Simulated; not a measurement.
# Cs2YTlBr6: normal modes, part 2 of 3

This session takes Cs2YTlBr6 and sets out to relax the cell and compute the harmonic modes.

DFT PBEsol, scalar-relativistic, plane waves, PAW. The steps go on from the part before.

## Step 3: Relaxing cell and atoms

File input.yaml:

```yaml
crystal:
  lattice:
    - [0.0, 6.022166, 6.022166]
    - [6.022166, 0.0, 6.022166]
    - [6.022166, 6.022166, 0.0]
  atoms:
    - { symbol: Cs, position: [0.75, 0.75, 0.75] }
    - { symbol: Cs, position: [0.25, 0.25, 0.25] }
    - { symbol: "Y", position: [0.0, 0.0, 0.0] }
    - { symbol: Tl, position: [0.5, 0.5, 0.5] }
    - { symbol: Br, position: [0.767424, 0.232576, 0.232576] }
    - { symbol: Br, position: [0.232576, 0.232576, 0.767424] }
    - { symbol: Br, position: [0.232576, 0.767424, 0.767424] }
    - { symbol: Br, position: [0.232576, 0.767424, 0.232576] }
    - { symbol: Br, position: [0.767424, 0.232576, 0.767424] }
    - { symbol: Br, position: [0.767424, 0.767424, 0.232576] }
basis:
  ecutwfc: 420
kpoints:
  mp_grid: { grid: [4, 4, 4] }
hamiltonian:
  xc: pbesol
scf:
  occupations: { method: gaussian, width: 0.02 }
output:
  forces: true
  stress: true
  eigenvalues: true
  write_density: true
  write_potential: true
  elf: true
  volumetric_format: npy
relax:
  adjacent_minimum: "off"
  f_tol: 0.005
  max_steps: 80
  cell: { stress_tol: 0.05 }
```

Launch:

```sh
$ dft run input.yaml --threads 2 --pin off --max-ram 5120MiB --backend cpu --events-out ev --progress --plain --runs-dir out
```

Standard output:

```text
Warning: RAYON_NUM_THREADS=2 ignored (pool sized by the plan → 2); use --threads N
Engine: dft, aarch64-unknown-linux-gnu
Pseudopotentials: kind: paw
Pseudopotential: Cs, paw, valence charge 9, recommended cutoff 420 eV (normal), Cs.paw
Pseudopotential: Y, paw, valence charge 11, recommended cutoff 420 eV (normal), Y.paw
Pseudopotential: Tl, paw, valence charge 13, recommended cutoff 420 eV (normal), Tl.paw
Pseudopotential: Br, paw, valence charge 7, recommended cutoff 420 eV (normal), Br.paw
Functional definition: PBEsol
  exchange = pbesol_x
  correlation = pbesol_c
Crystal: 10 atoms, lattice volume = 436.806 Å³
Basis set: ecut = 420 eV, 8609 PW (Γ), exchange–correlation on 120×120×120 points (8 copies of the dense FFT grid, shifted against one another)
Bands: 52, of which v1, the nominal top of the filled ones, is band 42 counted from 1 (41 counted from 0)
Symmetry: 48 space group operations
Space group: Fm-3m (ITA 225), of the structure as read, at distance tolerance 7.6e-5 Å
k-points: 8 of 64
Non-local potential: Cs, projectors of the file, l = 0: 3, l = 1: 2, l = 2: 2, l = 3: 2
Non-local potential: Y, projectors of the file, l = 0: 3, l = 1: 2, l = 2: 2, l = 3: 1
Non-local potential: Tl, projectors of the file, l = 0: 2, l = 1: 2, l = 2: 2, l = 3: 1
Non-local potential: Br, projectors of the file, l = 0: 2, l = 1: 2, l = 2: 2
PAW form: soft (Blöchl's): semilocal exchange-correlation on the pseudo side does not see the compensation charge
PAW frozen core: Cs, regenerated for the run's functional, and the local potential with it (the file was generated under x = pbe(κ = 0.804, μ = 0.2195149727645171), c = pbe(β = 0.06672455060314922))
PAW frozen core: Y, regenerated for the run's functional, and the local potential with it (the file was generated under x = pbe(κ = 0.804, μ = 0.2195149727645171), c = pbe(β = 0.06672455060314922))
PAW frozen core: Tl, regenerated for the run's functional, and the local potential with it (the file was generated under x = pbe(κ = 0.804, μ = 0.2195149727645171), c = pbe(β = 0.06672455060314922))
PAW frozen core: Br, regenerated for the run's functional, and the local potential with it (the file was generated under x = pbe(κ = 0.804, μ = 0.2195149727645171), c = pbe(β = 0.06672455060314922))
PAW one-centre angular grid: Cs, 194 points (default); XC on 64 Gauss nodes
PAW one-centre angular grid: Y, 590 points (default); XC on 64 Gauss nodes
PAW one-centre angular grid: Tl, 590 points (default); XC on 64 Gauss nodes
PAW one-centre angular grid: Br, 110 points (default); XC on 64 Gauss nodes
Initial density: superposition of atomic densities (neutral atoms: chi_scale 0, normalization atom), corrected by the library's trained network
Initial wavefunctions: pseudopotential atomic-orbital guess
Functional: x = pbesol(κ = 0.804, μ = 0.12345679012345678), c = pbesol(β = 0.046)
SCF iter   1: F=—  HF=-42697.582910 eV  |F-HF|=—  |Δ(HF+E_count)|=         —  Δρ=1.40e-3  dr2=1.11e-2  ethr=1.77e-3  ⟨swp⟩=12.1  Hψ=2053  notcnv=0  defer=1
preconditioner: auto → Resta (q_TF=auto, 2.073 Å⁻¹)  ε∞=3.1  [insulator: Δε(μ)=3.621 eV  Ē_g=10.334 eV  σ=0.020 eV  W_gap=1.00  n_scr=58 (ndim 8)  ℏωp=15.1 eV  f_vac=0.082  D(μ)=0.00/eV (n_scr^D=0)  ε∞_Penn≈3.1]
SCF iter   2: F=—  HF=-42697.584556 eV  |F-HF|=—  |Δ(HF+E_count)|=   1.65e-3  Δρ=7.13e-4  dr2=2.87e-3  ethr=1.32e-5  ⟨swp⟩=2.9  Hψ=915  notcnv=0  defer=27
SCF iter   3: F=—  HF=-42697.584731 eV  |F-HF|=—  |Δ(HF+E_count)|=   1.75e-4  Δρ=1.50e-4  dr2=1.96e-4  ethr=3.41e-6  ⟨swp⟩=2.1  Hψ=604  notcnv=0  defer=27
SCF iter   4: F=—  HF=-42697.584766 eV  |F-HF|=—  |Δ(HF+E_count)|=   3.45e-5  Δρ=5.60e-5  dr2=2.52e-5  ethr=2.33e-7  ⟨swp⟩=2.0  Hψ=662  notcnv=0  defer=27
SCF iter   5: F=—  HF=-42697.585037 eV  |F-HF|=—  |Δ(HF+E_count)|=   2.71e-4  Δρ=1.53e-5  dr2=1.37e-6  ethr=3.00e-8  ⟨swp⟩=2.0  Hψ=603  notcnv=0  defer=27
SCF iter   6: F=-42697.585040 eV  HF=-42697.585039 eV  |F-HF|=1.55e-7  |Δ(HF+E_count)|=   2.39e-6  Δρ=3.47e-6  dr2=7.43e-8  ethr=1.19e-10  ⟨swp⟩=16.6  Hψ=3827  notcnv=0
SCF 1 converged in 6 iterations: F = -42697.585040 eV  dr2 = 7.43e-8
relax step   1: F+E_penalty+E_count = -42697.58503962 eV  Δ(F+E_penalty+E_count) = +0.000e0 eV  max|allowed force component| = 1.093e-1 eV/Å  Δτ_max = 0.0000 Å  P = -1.184 GPa  Ω = 436.806 Å³  (6 SCF iters, dr2 threshold 1.00e-7 eV, accepted)
Crystal: 10 atoms, lattice volume = 421.910 Å³
Basis set: ecut = 420 eV, 8291 PW (Γ), exchange–correlation on 120×120×120 points (8 copies of the dense FFT grid, shifted against one another)
Initial density: handed on by an earlier stage of this run
Initial wavefunctions: those handed on with the density
iter 1 solved again at ethr=2.45e-5 eV; its pass at ethr=3.10e-3 eV (dr2=2.06e-2 eV) is discarded
SCF iter   1: F=—  HF=-42697.674979 eV  |F-HF|=—  |Δ(HF+E_count)|=         —  Δρ=1.18e-3  dr2=2.09e-2  ethr=2.45e-5  ⟨swp⟩=3.1  Hψ=2350  notcnv=0
preconditioner: auto → Resta (q_TF=auto, 2.085 Å⁻¹)  ε∞=3.2  [insulator: Δε(μ)=3.549 eV  Ē_g=10.408 eV  σ=0.020 eV  W_gap=1.00  n_scr=58 (ndim 8)  ℏωp=15.3 eV  f_vac=0.063  D(μ)=0.00/eV (n_scr^D=0)  ε∞_Penn≈3.2]
SCF iter   2: F=—  HF=-42697.669031 eV  |F-HF|=—  |Δ(HF+E_count)|=   5.95e-3  Δρ=4.33e-4  dr2=1.88e-3  ethr=2.45e-5  ⟨swp⟩=3.2  Hψ=672  notcnv=0
SCF iter   3: F=—  HF=-42697.668425 eV  |F-HF|=—  |Δ(HF+E_count)|=   6.06e-4  Δρ=2.03e-4  dr2=3.61e-4  ethr=2.24e-6  ⟨swp⟩=2.1  Hψ=647  notcnv=0
SCF iter   4: F=—  HF=-42697.668600 eV  |F-HF|=—  |Δ(HF+E_count)|=   1.76e-4  Δρ=3.91e-5  dr2=1.07e-5  ethr=4.30e-7  ⟨swp⟩=2.0  Hψ=647  notcnv=0
SCF iter   5: F=—  HF=-42697.668609 eV  |F-HF|=—  |Δ(HF+E_count)|=   9.23e-6  Δρ=1.28e-5  dr2=1.19e-6  ethr=1.19e-9  ⟨swp⟩=14.8  Hψ=4164  notcnv=0
SCF iter   6: F=-42697.668611 eV  HF=-42697.668611 eV  |F-HF|=1.15e-7  |Δ(HF+E_count)|=   1.46e-6  Δρ=2.80e-6  dr2=4.46e-8  ethr=1.19e-9  ⟨swp⟩=11.6  Hψ=3278  notcnv=0
SCF 2 converged in 6 iterations: F = -42697.668611 eV  dr2 = 4.46e-8
relax step   2: F+E_penalty+E_count = -42697.66861099 eV  Δ(F+E_penalty+E_count) = -8.357e-2 eV  max|allowed force component| = 7.070e-2 eV/Å  Δτ_max = 0.0040 Å  P = -0.562 GPa  Ω = 421.910 Å³  energy of the carried Pulay correction = +8.752e-4 eV  (6 SCF iters, dr2 threshold 1.00e-6 eV, accepted)
Crystal: 10 atoms, lattice volume = 395.563 Å³
Basis set: ecut = 420 eV, 7799 PW (Γ), exchange–correlation on 120×120×120 points (8 copies of the dense FFT grid, shifted against one another)
iter 1 solved again at ethr=4.36e-5 eV; its pass at ethr=3.10e-3 eV (dr2=3.66e-2 eV) is discarded
SCF iter   1: F=—  HF=-42697.704966 eV  |F-HF|=—  |Δ(HF+E_count)|=         —  Δρ=2.03e-3  dr2=3.75e-2  ethr=4.36e-5  ⟨swp⟩=3.9  Hψ=2504  notcnv=0
preconditioner: auto → Resta (q_TF=auto, 2.107 Å⁻¹)  ε∞=3.3  [insulator: Δε(μ)=3.221 eV  Ē_g=10.520 eV  σ=0.020 eV  W_gap=1.00  n_scr=58 (ndim 8)  ℏωp=15.8 eV  f_vac=0.044  D(μ)=0.00/eV (n_scr^D=0)  ε∞_Penn≈3.3]
SCF iter   2: F=—  HF=-42697.694075 eV  |F-HF|=—  |Δ(HF+E_count)|=   1.09e-2  Δρ=8.85e-4  dr2=5.54e-3  ethr=4.36e-5  ⟨swp⟩=3.1  Hψ=685  notcnv=0
SCF iter   3: F=—  HF=-42697.692372 eV  |F-HF|=—  |Δ(HF+E_count)|=   1.70e-3  Δρ=3.86e-4  dr2=9.01e-4  ethr=6.59e-6  ⟨swp⟩=2.0  Hψ=642  notcnv=0
SCF iter   4: F=—  HF=-42697.692189 eV  |F-HF|=—  |Δ(HF+E_count)|=   1.84e-4  Δρ=9.16e-5  dr2=4.79e-5  ethr=1.07e-6  ⟨swp⟩=2.1  Hψ=611  notcnv=0
SCF iter   5: F=—  HF=-42697.692459 eV  |F-HF|=—  |Δ(HF+E_count)|=   2.71e-4  Δρ=2.77e-5  dr2=5.05e-6  ethr=5.70e-8  ⟨swp⟩=2.0  Hψ=653  notcnv=0
SCF iter   6: F=-42697.692464 eV  HF=-42697.692464 eV  |F-HF|=2.15e-7  |Δ(HF+E_count)|=   4.73e-6  Δρ=6.64e-6  dr2=2.25e-7  ethr=9.39e-10  ⟨swp⟩=14.2  Hψ=3767  notcnv=0
SCF 3 converged in 6 iterations: F = -42697.692464 eV  dr2 = 2.25e-7
relax step   3: F+E_penalty+E_count = -42697.69246435 eV  Δ(F+E_penalty+E_count) = -2.385e-2 eV  max|allowed force component| = 1.452e-1 eV/Å  Δτ_max = 0.0552 Å  P = +0.246 GPa  Ω = 395.563 Å³  energy of the carried Pulay correction = +2.500e-3 eV  (6 SCF iters, dr2 threshold 7.88e-7 eV, accepted)
[... 11 lines left out ...]
relax step   4: F+E_penalty+E_count = -42697.70862413 eV  Δ(F+E_penalty+E_count) = -1.616e-2 eV  max|allowed force component| = 1.497e-2 eV/Å  Δτ_max = 0.0285 Å  P = -0.029 GPa  Ω = 405.296 Å³  energy of the carried Pulay correction = +1.888e-3 eV  (5 SCF iters, dr2 threshold 1.00e-6 eV, accepted)
[... 9 lines left out ...]
relax step   5: F+E_penalty+E_count = -42697.70891488 eV  Δ(F+E_penalty+E_count) = -2.907e-4 eV  max|allowed force component| = 6.821e-4 eV/Å  Δτ_max = 0.0028 Å  P = -0.003 GPa  Ω = 404.286 Å³  energy of the carried Pulay correction = +1.951e-3 eV  (5 SCF iters, dr2 threshold 1.40e-8 eV, accepted)
Initial wavefunctions: pseudopotential atomic-orbital guess (no wavefunctions were taken with the density)
iter 1 solved again at ethr=3.66e-7 eV; its pass at ethr=3.10e-3 eV (dr2=3.07e-4 eV) is discarded
SCF iter   1: F=—  HF=-42697.706498 eV  |F-HF|=—  |Δ(HF+E_count)|=         —  Δρ=4.83e-5  dr2=1.45e-6  ethr=3.66e-7  ⟨swp⟩=4.5  Hψ=3463  notcnv=0
preconditioner: auto → Resta (q_TF=auto, 2.100 Å⁻¹)  ε∞=3.2  [insulator: Δε(μ)=3.404 eV  Ē_g=10.513 eV  σ=0.020 eV  W_gap=1.00  n_scr=58 (ndim 8)  ℏωp=15.7 eV  f_vac=0.052  D(μ)=0.00/eV (n_scr^D=0)  ε∞_Penn≈3.2]
SCF iter   2: F=—  HF=-42697.706771 eV  |F-HF|=—  |Δ(HF+E_count)|=   2.73e-4  Δρ=2.50e-5  dr2=3.55e-7  ethr=1.73e-9  ⟨swp⟩=2.2  Hψ=709  notcnv=0
SCF iter   3: F=—  HF=-42697.706772 eV  |F-HF|=—  |Δ(HF+E_count)|=   1.23e-6  Δρ=2.29e-6  dr2=4.42e-9  ethr=4.22e-10  ⟨swp⟩=2.2  Hψ=680  notcnv=0
SCF iter   4: F=—  HF=-42697.706772 eV  |F-HF|=—  |Δ(HF+E_count)|=   1.00e-8  Δρ=2.32e-7  dr2=1.97e-10  ethr=5.26e-12  ⟨swp⟩=2.0  Hψ=734  notcnv=0
SCF iter   5: F=-42697.706772 eV  HF=-42697.706772 eV  |F-HF|=2.18e-11  |Δ(HF+E_count)|=  2.91e-11  Δρ=6.98e-8  dr2=2.67e-11  ethr=1.00e-12  ⟨swp⟩=9.5  Hψ=2370  notcnv=0
SCF 6 converged in 5 iterations: F = -42697.706772 eV  dr2 = 2.67e-11
relax step   6: F+E_penalty+E_count = -42697.70677205 eV  Δ(F+E_penalty+E_count) = +2.143e-3 eV  max|allowed force component| = 6.790e-4 eV/Å  Δτ_max = 0.0000 Å  P = -0.001 GPa  Ω = 404.286 Å³  stress off target by 1.12e-3 GPa  SCF on the basis re-selected at this cell (its energy is not comparable with the rows above)  (5 SCF iters)
basis re-selected at this cell: Δ(F+E_penalty+E_count) = +2.143e-3 eV, ΔP = +0.001 GPa vs the last step (what re-selecting the basis moved, of the pressure what is left beyond the Pulay correction that the steps carried, after the strain that the cell walked since its last selection, with what the two solves' SCF thresholds leave and, on support functions, any second-order correction that the steps lacked; it is no measure of the basis error at this ecutwfc). This SCF's stress stands 1.12e-3 GPa from its target on what of the cell is left free (relax.cell.stress_tol is 5.00e-2 GPa) and its largest allowed force component is 6.79e-4 eV/Å (relax.f_tol is 5.00e-3 eV/Å): within both
SCF converged after 5 iterations
Free energy (F): -42697.706772 eV
Harris-Foulkes:  -42697.706772 eV  (|F-HF|=2.18e-11)
Internal energy: -42697.706772 eV  (E = F + TS)
E sigma→0 (E₀):  -42697.706772 eV
Fermi energy:    4.345804 eV
--- Per-component energies (eV) ---
  E_band       = -488.296208
  E_kinetic    = 1723.120045
  E_local      = -4399.462767  (includes V_loc(G=0)·N_el)
  E_nonlocal   = 857.076234
  E_hartree    = 1493.790274
  E_xc         = -2318.242200
  E_vxc        = -1219.122806  (∫ρ·V_xc dr)
  E_paw        = -35972.329948  (= ΣΔE_a)
  E_vpaw       = -437.487537  (= ΣTr[D̂ρ^β])
  E_aug_tail   = 0.000031  (compensation charges beyond the density's cutoff)
  E_ewald      = -4082.687422
  E_core_change = 1.028980  (= ΣΔE_core)
  E_smearing   = -0.000000  (= −TS)
  E_closure    = 0.000000  (closes the sum)
  Σ components = -42697.706772   (vs F -42697.706772, Δ=0.00e0)
--- Forces (eV/Å), atoms counted from 1 ---
  atom   1  Cs    -0.00000000    -0.00000000    -0.00000000
  atom   2  Cs     0.00000000     0.00000000     0.00000000
  atom   3  Y      0.00000000    -0.00000000     0.00000000
  atom   4  Tl     0.00000000    -0.00000000    -0.00000000
  atom   5  Br     0.00067901    -0.00000000     0.00000000
  atom   6  Br     0.00000000     0.00000000     0.00067901
  atom   7  Br    -0.00067901     0.00000000    -0.00000000
  atom   8  Br     0.00000000     0.00067901     0.00000000
  atom   9  Br    -0.00000000    -0.00067901    -0.00000000
  atom  10  Br    -0.00000000    -0.00000000    -0.00067901
  max |Σ_I F_I| component: 6.51e-18 eV/Å
--- Stress (GPa, compression-positive) ---
       -0.001120      -0.000000      -0.000000
        0.000000      -0.001120       0.000000
       -0.000000      -0.000000      -0.001120
  P = ⅓ Tr σ = -0.0011 GPa (-0.011 kbar)
--- Band table (eV; the first three rows and the last of 8) ---
  k-point 0: bands = ["-38.9148", "-19.0038", "-19.0038", "-19.0038", "-17.9504", "-17.9477", "-11.0977", "-10.8085", "-10.8085", "-10.7434", "-10.7434", "-10.7434", "-6.8517", "-6.8517", "-6.8333", "-6.8333", "-6.8333", "-4.7567", "-4.7567", "-4.7567", "-4.7193", "-4.7193", "-4.7193", "-2.4738", "0.1025", "0.1025", "0.1025", "0.3831", "0.3831", "0.3831", "0.5107", "0.5107", "1.3725", "1.3725", "1.3725", "1.4663", "1.5776", "1.5776", "1.5776", "1.9131", "1.9131", "1.9131", "6.3425", "6.3425", "6.3425", "6.4364", "6.9476", "6.9476", "6.9476", "7.5583", "7.5583", "7.9158"]
  k-point 1: bands = ["-38.9148", "-19.0038", "-19.0038", "-19.0038", "-17.9499", "-17.9480", "-11.0683", "-10.8111", "-10.8111", "-10.7810", "-10.7418", "-10.7418", "-6.8502", "-6.8502", "-6.8332", "-6.8332", "-6.8331", "-4.7467", "-4.7467", "-4.7343", "-4.7200", "-4.7200", "-4.7083", "-2.3290", "-0.2823", "0.0186", "0.0186", "0.3711", "0.4385", "0.4385", "0.6234", "0.6234", "0.9738", "1.2636", "1.2636", "1.4294", "1.5999", "1.5999", "1.7919", "1.7919", "1.8428", "2.2585", "6.1959", "6.3929", "6.3929", "6.8192", "6.9943", "6.9943", "7.3122", "7.8875", "7.8875", "8.1712"]
  k-point 2: bands = ["-38.9148", "-19.0039", "-19.0038", "-19.0038", "-17.9489", "-17.9489", "-11.0285", "-10.8290", "-10.8134", "-10.8134", "-10.7402", "-10.7402", "-6.8486", "-6.8486", "-6.8331", "-6.8331", "-6.8328", "-4.7305", "-4.7305", "-4.7268", "-4.7268", "-4.7056", "-4.7031", "-2.1419", "-0.6517", "-0.0429", "-0.0429", "0.3856", "0.5200", "0.5200", "0.7042", "0.7042", "0.7164", "1.1492", "1.1492", "1.5167", "1.6322", "1.6322", "1.6575", "1.6575", "1.7421", "2.6438", "6.0478", "6.3842", "6.3842", "7.0585", "7.0585", "7.3244", "7.7605", "8.0562", "8.4845", "8.4845"]
  k-point 7: bands = ["-38.9148", "-19.0038", "-19.0038", "-19.0038", "-17.9489", "-17.9489", "-11.0250", "-10.8809", "-10.8108", "-10.7546", "-10.7470", "-10.7470", "-6.8587", "-6.8497", "-6.8329", "-6.8329", "-6.8329", "-4.7228", "-4.7199", "-4.7199", "-4.7194", "-4.7043", "-4.7021", "-2.2103", "-0.4225", "0.2382", "0.2776", "0.2776", "0.4025", "0.4025", "0.6329", "0.6369", "1.0771", "1.0771", "1.2380", "1.2651", "1.2999", "1.2999", "1.4733", "1.7227", "1.7227", "2.2889", "6.5018", "6.5018", "6.7859", "6.8543", "7.8578", "7.8578", "8.4911", "8.5429", "8.5429", "8.6445"]
--- Relaxed structure (5 steps of the walk, 5 accepted, 1 SCFs on fresh bases) ---
  F+E_penalty+E_count = -42697.70677205 eV   max|allowed force component| = 6.790e-4 eV/Å   (the final SCF, on the basis selected at the relaxed cell)
  cell:  # Å, volume = 404.2860 Å³
    - [7.547519823726593e-34, 5.868848774600991, 5.868848774600991]
    - [5.868848774600991, 6.241830740297098e-34, 5.868848774600991]
    - [5.868848774600991, 5.868848774600991, 2.1336870387750286e-34]
  atoms:
    - { symbol: Cs, position: [0.7500000000000001, 0.7500000000000001, 0.7500000000000001] }
    - { symbol: Cs, position: [0.24999999999999997, 0.24999999999999997, 0.24999999999999997] }
    - { symbol: Y, position: [2.37646532440465e-19, -3.2406345332790695e-19, 3.6007050369767476e-20] }
    - { symbol: Tl, position: [0.49999999999999994, 0.49999999999999994, 0.49999999999999994] }
    - { symbol: Br, position: [0.7653119457594824, 0.23468805424051759, 0.23468805424051759] }
    - { symbol: Br, position: [0.23468805424051759, 0.23468805424051759, 0.7653119457594824] }
    - { symbol: Br, position: [0.23468805424051753, 0.7653119457594824, 0.7653119457594824] }
    - { symbol: Br, position: [0.23468805424051759, 0.7653119457594824, 0.23468805424051759] }
    - { symbol: Br, position: [0.7653119457594824, 0.23468805424051753, 0.7653119457594824] }
    - { symbol: Br, position: [0.7653119457594824, 0.7653119457594824, 0.23468805424051753] }
```

It took 48 s on 2 threads of Arm Neoverse V1, shared host; peak memory 0.87 GiB.

Relaxation path:

```csv
step,E - E(step 1) (eV/cell),largest force component (eV/Å),pressure (GPa),volume (Å³)
1,0.0000,0.1093,-1.18,436.81
2,-0.0836,0.0707,-0.56,421.91
3,-0.1074,0.1452,0.25,395.56
4,-0.1236,0.0150,-0.03,405.30
5,-0.1239,0.0007,0.00,404.29
6,-0.1217,0.0007,0.00,404.29
```

Step 1 is the start. Step 6 repeats the geometry before it on a plane-wave basis chosen anew for that cell, so its energy need not be comparable with the rows above.

Lengths and angles in the start's conventional setting:

|  | before | after | change |
| --- | --- | --- | --- |
| a (Å) | 12.044 | 11.738 | -2.5 % |
| b (Å) | 12.044 | 11.738 | -2.5 % |
| c (Å) | 12.044 | 11.738 | -2.5 % |
| volume (Å³/atom) | 43.68 | 40.43 | -7.4 % |
| shortest distance (Å) | 2.801 | 2.755 | -1.7 % |
| space group (0.01 Å) | Fm-3m | Fm-3m | same |

Forces and stress were held to the start's 48 operations: a distortion of lower symmetry was not tested.

Axes a, b and c in the maps are those of this run's conventional cell (a, b, c = 11.738, 11.738, 11.738 Å).

Density in a lattice plane of the grid's cell (edges 11.74 and 11.74 Å, at 0.000 of the third edge), which holds Y and Tl and Br.

Ten even steps from ' ' (0.00 e/Å³) to '@' (9.04 e/Å³):
```
--..      ....        ..--..        ....      ..
                                                
                                                
  ..                    ..                    ..
  ..                  ..  ..                  ..
..                    ..  ..                    
                                                
                                                
--..        ....      ..--..      ....        ..
@@==      ..    ..    ------    ..    ..      ==
--..        ....      ..--..      ....        ..
                                                
                                                
..                    ..  ..                    
  ..                  ..  ..                  ..
  ..                    ..                    ..
                                                
                                                
--..      ....        ..--..        ....      ..
----    ..    ..      ==@@==      ..    ..    --
```
Columns run along the first of these edges and rows up along the second, over one cell in 24 and 20 even steps from the bottom left corner. Atoms in the plane (fractional): Y at (0.00, 0.00), Y at (0.50, 0.50), Tl at (0.00, 0.50), Tl at (0.50, 0.00), Br at (0.23, 0.00), Br at (0.73, 0.50), Br at (0.00, 0.23), Br at (0.50, 0.73), Br at (0.27, 0.50), Br at (0.77, 1.00), Br at (0.00, 0.77), Br at (0.50, 0.27).

ELF in the same plane.

Ten even steps from '0' (0.00) to '9' (0.88):
```
992598896144244169789529
210169983013331038996101
996102420013431002420179
179600000589998500000697
059720002795059720002795
998500000697179600000589
431002420169997102420013
331038996101210169983013
244169889529992598796144
214178009559395590087141
244169789529992598896144
331038996101210169983013
431002420179996102420013
998500000697179600000589
059720002795059720002795
179600000589998500000697
997102420013431002420169
210169983013331038996101
992598796144244169889529
395590087141214178009559
```
Columns run along the first of these edges and rows up along the second, over one cell in 24 and 20 even steps from the bottom left corner. Atoms in the plane (fractional): Y at (0.00, 0.00), Y at (0.50, 0.50), Tl at (0.00, 0.50), Tl at (0.50, 0.00), Br at (0.23, 0.00), Br at (0.73, 0.50), Br at (0.00, 0.23), Br at (0.50, 0.73), Br at (0.27, 0.50), Br at (0.77, 1.00), Br at (0.00, 0.77), Br at (0.50, 0.27).

Both are smooth fields of the valence electrons: close to the nuclei they are not physical.

Outside the cores ELF peaks at 0.90 in the shell around Br, 0.8 Å from Br.

(Continued in part 3 of 3.)
